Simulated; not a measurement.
# CoSi2: a frozen normal mode, part 2 of 2

The task, for CoSi2: trace the energy along mode 7.

DFT PBE, scalar-relativistic, plane waves, PAW.

## (7) At x = 0.075 Å

input.yaml

```yaml
crystal:
  lattice:
    - [0.0, 2.6799390597, 2.6799390597]
    - [2.6799390597, 0.0, 2.6799390597]
    - [2.6799390597, 2.6799390597, 0.0]
  atoms:
    - { symbol: Co, position: [0.0, 0.0, -0.0188610468] }
    - { symbol: Si, position: [0.25, 0.25, 0.269788886] }
    - { symbol: Si, position: [0.75, 0.75, 0.769788886] }
basis:
  ecutwfc: 420
kpoints:
  mp_grid: { grid: [16, 16, 16] }
hamiltonian:
  xc: pbe
scf:
  occupations: { method: gaussian, width: 0.15 }
output:
  forces: true
  stress: true
  eigenvalues: true
```

Run with:

```console
$ dft run input.yaml --threads 2 --pin off --max-ram 5120MiB --backend cpu --events-out ev --progress --plain --runs-dir out
```

What it wrote, shortened:

```text
[...]
SCF converged after 7 iterations
Free energy (F): -6399.054901 eV
[...]
E sigma→0 (E₀):  -6399.049031 eV
Entropy (-TS):   -0.011739 eV (-3.913 meV/atom)
Fermi energy:    12.845790 eV
[...]
--- Forces (eV/Å), atoms counted from 1 ---
  atom   1  Co     1.23482167     1.23482167     0.00000000
  atom   2  Si    -0.61738695    -0.61738695     0.22610977
  atom   3  Si    -0.61738695    -0.61738695    -0.22610977
[...]
--- Stress (GPa, compression-positive) ---
        1.573057       1.844606       0.000000
        1.844606       1.573057       0.000000
       -0.000000       0.000000       2.081550
  P = ⅓ Tr σ = 1.7426 GPa (17.426 kbar)
--- Band table (eV; the first three rows and the last of 621) ---
  k-point 0: bands = ["-81.9075", "-45.2317", "-45.2283", "-45.2157", "-0.2710", "8.7416", "8.7677", "8.7813", "10.9101", "10.9215", "13.5276", "15.9314", "15.9552", "16.2783", "16.2783", "16.6235", "16.6260"]
[...]
```

Run time: 38 s. Hardware: 2 threads of Intel Xeon at 2.50GHz (Skylake/Cascade Lake), shared host; peak memory 0.72 GiB.

## (8) At x = 0.263 Å

Changes to input.yaml since step 7:

```diff
@@ -6,5 +6,5 @@
   atoms:
-    - { symbol: Co, position: [0.0, 0.0, -0.0188610468] }
-    - { symbol: Si, position: [0.25, 0.25, 0.269788886] }
-    - { symbol: Si, position: [0.75, 0.75, 0.769788886] }
+    - { symbol: Co, position: [0.0, 0.0, -0.0660136637] }
+    - { symbol: Si, position: [0.25, 0.25, 0.3192611011] }
+    - { symbol: Si, position: [0.75, 0.75, 0.8192611011] }
 basis:
```

Run with:

```console
$ dft run input.yaml --threads 2 --pin off --max-ram 5120MiB --backend cpu --events-out ev --progress --plain --runs-dir out
```

What it wrote, shortened:

```text
[...]
SCF converged after 7 iterations
Free energy (F): -6397.376129 eV
[...]
E sigma→0 (E₀):  -6397.369464 eV
Entropy (-TS):   -0.013331 eV (-4.444 meV/atom)
Fermi energy:    12.918998 eV
[...]
--- Forces (eV/Å), atoms counted from 1 ---
  atom   1  Co     5.75161203     5.75161203     0.00000000
  atom   2  Si    -2.87581514    -2.87581514     3.23052070
  atom   3  Si    -2.87581514    -2.87581514    -3.23052070
[...]
--- Stress (GPa, compression-positive) ---
       17.612350      20.658375       0.000000
       20.658375      17.612350       0.000000
        0.000000       0.000000      31.301174
  P = ⅓ Tr σ = 22.1753 GPa (221.753 kbar)
--- Band table (eV; the first three rows and the last of 621) ---
  k-point 0: bands = ["-82.0032", "-45.4684", "-45.3842", "-45.2218", "-0.2334", "8.4306", "8.6489", "8.8936", "10.3895", "10.6330", "13.0018", "15.0912", "15.4703", "16.2922", "16.3248", "17.2210", "17.7159"]
[...]
```

It took 40 s on 2 threads of Intel Xeon at 2.50GHz (Skylake/Cascade Lake), shared host; peak memory 0.72 GiB.

## (9) Point x = 0.188 Å

input.yaml

```yaml
crystal:
  lattice:
    - [0.0, 2.6799390597, 2.6799390597]
    - [2.6799390597, 0.0, 2.6799390597]
    - [2.6799390597, 2.6799390597, 0.0]
  atoms:
    - { symbol: Co, position: [0.0, 0.0, -0.0471526169] }
    - { symbol: Si, position: [0.25, 0.25, 0.299472215] }
    - { symbol: Si, position: [0.75, 0.75, 0.799472215] }
basis:
  ecutwfc: 420
kpoints:
  mp_grid: { grid: [16, 16, 16] }
hamiltonian:
  xc: pbe
scf:
  occupations: { method: gaussian, width: 0.15 }
output:
  forces: true
  stress: true
  eigenvalues: true
  write_density: true
  write_potential: true
  elf: true
  volumetric_format: npy
```

Run with:

```console
$ dft run input.yaml --threads 2 --pin off --max-ram 5120MiB --backend cpu --events-out ev --progress --plain --runs-dir out
```

What it wrote, shortened:

```text
Warning: RAYON_NUM_THREADS=2 ignored (pool sized by the plan → 2); use --threads N
[...]
[... 4 set-up lines as earlier in the session ...]
[...]
Crystal: 3 atoms, lattice volume = 38.495 Å³
Basis set: ecut = 420 eV, 749 PW (Γ), exchange–correlation on 54×54×54 points (8 copies of the dense FFT grid, shifted against one another)
Bands: 17, of which v1, the nominal top of the filled ones, is band 13 counted from 1 (12 counted from 0)
[... 2 set-up lines as earlier in the session ...]
k-points: 621 of 4096 (time reversal used)
[...]
SCF iter   1: F=—  HF=-6398.330891 eV  |F-HF|=—  |Δ(HF+E_count)|=         —  Δρ=4.03e-3  dr2=2.89e-3  ethr=1.77e-3  ⟨swp⟩=5.0  Hψ=54670  notcnv=0
[...]
SCF iter   7: F=-6398.330315 eV  HF=-6398.330315 eV  |F-HF|=1.57e-8  |Δ(HF+E_count)|=   1.40e-7  Δρ=6.22e-6  dr2=1.51e-8  ethr=4.00e-10  ⟨swp⟩=7.5  Hψ=67601  notcnv=0
[...]
SCF converged after 7 iterations
Free energy (F): -6398.330315 eV
[...]
E sigma→0 (E₀):  -6398.323761 eV
Entropy (-TS):   -0.013108 eV (-4.369 meV/atom)
Fermi energy:    12.897720 eV
[...]
--- Forces (eV/Å), atoms counted from 1 ---
  atom   1  Co     3.56877312     3.56877312     0.00000000
  atom   2  Si    -1.78440650    -1.78440650     1.53055895
  atom   3  Si    -1.78440650    -1.78440650    -1.53055895
[...]
--- Stress (GPa, compression-positive) ---
        9.454814      11.013208      -0.000000
       11.013208       9.454814       0.000000
       -0.000000       0.000000      14.441500
  P = ⅓ Tr σ = 11.1170 GPa (111.170 kbar)
--- Band table (eV; the first three rows and the last of 621) ---
  k-point 0: bands = ["-81.9445", "-45.3283", "-45.2951", "-45.2141", "-0.2549", "8.5852", "8.7240", "8.8295", "10.6799", "10.7793", "13.2579", "15.4221", "15.6166", "16.2894", "16.3036", "17.0535", "17.2274"]
[...]
```

Run time: 52 s. Hardware: 2 threads of Intel Xeon at 2.50GHz (Skylake/Cascade Lake), shared host; peak memory 0.7 GiB.

Axes a, b and c in the maps are those of this run's conventional cell (a, b, c = 3.790, 5.360, 3.790 Å).

Density in a lattice plane of the grid's cell (edges 5.36 and 3.79 Å, at 0.500 of the third edge), which holds Co and Si.

Values in e/Å³, 8 rows by 12 columns:
```
 0.21  0.26  0.31  0.31  0.35  0.31  0.25  0.31  0.35  0.31  0.31  0.26
 0.10  0.12  0.19  0.26  0.30  0.30  0.30  0.30  0.30  0.26  0.19  0.12
 0.05  0.06  0.11  0.19  0.34  1.24  3.11  1.25  0.34  0.19  0.11  0.06
 0.03  0.05  0.11  0.22  0.71  8.95 41.84  8.95  0.71  0.22  0.11  0.05
 0.06  0.09  0.18  0.34  0.77  6.29 26.64  6.27  0.77  0.34  0.18  0.09
 0.15  0.19  0.30  0.46  0.69  0.97  1.41  0.98  0.69  0.46  0.30  0.19
 0.28  0.34  0.26  0.16  0.41  0.56  0.48  0.56  0.41  0.16  0.26  0.34
 0.33  0.39  0.26  0.09  0.25  0.39  0.33  0.40  0.25  0.09  0.26  0.39
```
Columns run along the first of these edges and rows up along the second, over one cell in 12 and 8 even steps from the bottom left corner. Atoms in the plane (fractional): Co at (0.50, 0.45), Si at (0.25, 0.05), Si at (0.75, 0.05).

ELF in the same plane.

Ten even steps from '0' (0.01) to '9' (0.98):
```
555532234565556543223555
334443456654445665434443
122334566543234566543322
001123444321112344432110
000012322112221122221000
000012221135763112221000
000012221369996312221000
000123322369996323332100
001235543247874234553210
122345665323332356654322
344434566642224666543444
555422235765456753222455
666423433676667633422466
666522322566666522322566
```
Columns run along the first of these edges and rows up along the second, over one cell in 24 and 14 even steps from the bottom left corner. Atoms in the plane (fractional): Co at (0.50, 0.45), Si at (0.25, 0.05), Si at (0.75, 0.05).

Both are smooth fields of the valence electrons: close to the nuclei they are not physical.

The highest ELF values outside the cores: 0.76 on the Si–Co line, 0.9 Å from Si; 0.74 beside Si, off the lines to its neighbours, 0.9 Å from Si.

## (10) Point x = 0.113 Å

input.yaml

```yaml
crystal:
  lattice:
    - [0.0, 2.6799390597, 2.6799390597]
    - [2.6799390597, 0.0, 2.6799390597]
    - [2.6799390597, 2.6799390597, 0.0]
  atoms:
    - { symbol: Co, position: [0.0, 0.0, -0.0282915701] }
    - { symbol: Si, position: [0.25, 0.25, 0.279683329] }
    - { symbol: Si, position: [0.75, 0.75, 0.779683329] }
basis:
  ecutwfc: 420
kpoints:
  mp_grid: { grid: [16, 16, 16] }
hamiltonian:
  xc: pbe
scf:
  occupations: { method: gaussian, width: 0.15 }
output:
  forces: true
  stress: true
  eigenvalues: true
```

Run with:

```console
$ dft run input.yaml --threads 2 --pin off --max-ram 5120MiB --backend cpu --events-out ev --progress --plain --runs-dir out
```

What it wrote, shortened:

```text
[...]
SCF converged after 7 iterations
Free energy (F): -6398.891941 eV
[...]
E sigma→0 (E₀):  -6398.885922 eV
Entropy (-TS):   -0.012038 eV (-4.013 meV/atom)
Fermi energy:    12.857584 eV
[...]
--- Forces (eV/Å), atoms counted from 1 ---
  atom   1  Co     1.92339295     1.92339295     0.00000000
  atom   2  Si    -0.96170142    -0.96170142     0.51853081
  atom   3  Si    -0.96170142    -0.96170142    -0.51853081
[...]
--- Stress (GPa, compression-positive) ---
        3.505885       4.112379       0.000000
        4.112379       3.505885       0.000000
       -0.000000       0.000000       4.804405
  P = ⅓ Tr σ = 3.9387 GPa (39.387 kbar)
--- Band table (eV; the first three rows and the last of 621) ---
  k-point 0: bands = ["-81.9160", "-45.2530", "-45.2442", "-45.2158", "-0.2674", "8.7023", "8.7589", "8.7913", "10.8572", "10.8855", "13.4594", "15.7605", "15.8223", "16.2813", "16.2849", "16.7875", "16.8126"]
[...]
```

Run time: 41 s. Hardware: 2 threads of Intel Xeon at 2.50GHz (Skylake/Cascade Lake), shared host; peak memory 0.71 GiB.

## (11) At x = 0.037 Å

Changes to input.yaml since step 10:

```diff
@@ -6,5 +6,5 @@
   atoms:
-    - { symbol: Co, position: [0.0, 0.0, -0.0282915701] }
-    - { symbol: Si, position: [0.25, 0.25, 0.279683329] }
-    - { symbol: Si, position: [0.75, 0.75, 0.779683329] }
+    - { symbol: Co, position: [0.0, 0.0, -0.0094305234] }
+    - { symbol: Si, position: [0.25, 0.25, 0.259894443] }
+    - { symbol: Si, position: [0.75, 0.75, 0.759894443] }
 basis:
```

Run with:

```console
$ dft run input.yaml --threads 2 --pin off --max-ram 5120MiB --backend cpu --events-out ev --progress --plain --runs-dir out
```

What it wrote, shortened:

```text
[...]
SCF converged after 7 iterations
Free energy (F): -6399.149696 eV
[...]
E sigma→0 (E₀):  -6399.143845 eV
Entropy (-TS):   -0.011703 eV (-3.901 meV/atom)
Fermi energy:    12.838803 eV
[...]
--- Forces (eV/Å), atoms counted from 1 ---
  atom   1  Co     0.60290278     0.60290278     0.00000000
  atom   2  Si    -0.30143580    -0.30143580     0.05591753
  atom   3  Si    -0.30143580    -0.30143580    -0.05591753
[...]
--- Stress (GPa, compression-positive) ---
        0.398522       0.463043      -0.000000
        0.463043       0.398522       0.000000
        0.000000       0.000000       0.516513
  P = ⅓ Tr σ = 0.4379 GPa (4.379 kbar)
--- Band table (eV; the first three rows and the last of 621) ---
  k-point 0: bands = ["-81.9023", "-45.2194", "-45.2187", "-45.2155", "-0.2731", "8.7658", "8.7724", "8.7757", "10.9412", "10.9439", "13.5696", "16.1025", "16.1072", "16.2741", "16.2764", "16.4477", "16.4492"]
[...]
```

It took 37 s on 2 threads of Intel Xeon at 2.50GHz (Skylake/Cascade Lake), shared host; peak memory 0.71 GiB.

## (12) Results of the scan

All points in order; energies are free energies above the reference cell:

| x (Å) | ΔE (meV/cell) | force along the mode (eV/Å) | pressure (GPa) |
| --- | --- | --- | --- |
| -0.300 | 2468.8 | 19.622 | 29.2 |
| -0.150 | 527.2 | 7.440 | 7.1 |
| 0.000 | 0.0 | 0.000 | 0.0 |
| 0.037 | 31.1 | -1.665 | 0.4 |
| 0.075 | 125.9 | -3.411 | 1.7 |
| 0.113 | 288.9 | -5.313 | 3.9 |
| 0.188 | 850.5 | -9.857 | 11.1 |
| 0.225 | 1271.1 | -12.648 | 16.1 |
| 0.263 | 1804.7 | -15.887 | 22.2 |

Not run, since symmetry makes them alike: 0.300 repeats -0.300, -0.225 repeats 0.225, 0.150 repeats -0.150, -0.075 repeats 0.075. Energy, pressure and gap are the same there.

## (13) Results

The summary covers parts 1 to 2.

| quantity | value |
| --- | --- |
| harmonic wavenumber of the mode | 330 cm⁻¹ |
| the same from the force at an amplitude of 0.037 Å | 332 cm⁻¹ |

What this shows: The force at the smallest amplitude gives 332 cm⁻¹ against 330 cm⁻¹ from the phonon run, so the curve is close to a parabola there. The undisturbed cell stays the lowest of the sampled points. The final runs have no spin polarisation, so a magnetic state may lie lower.
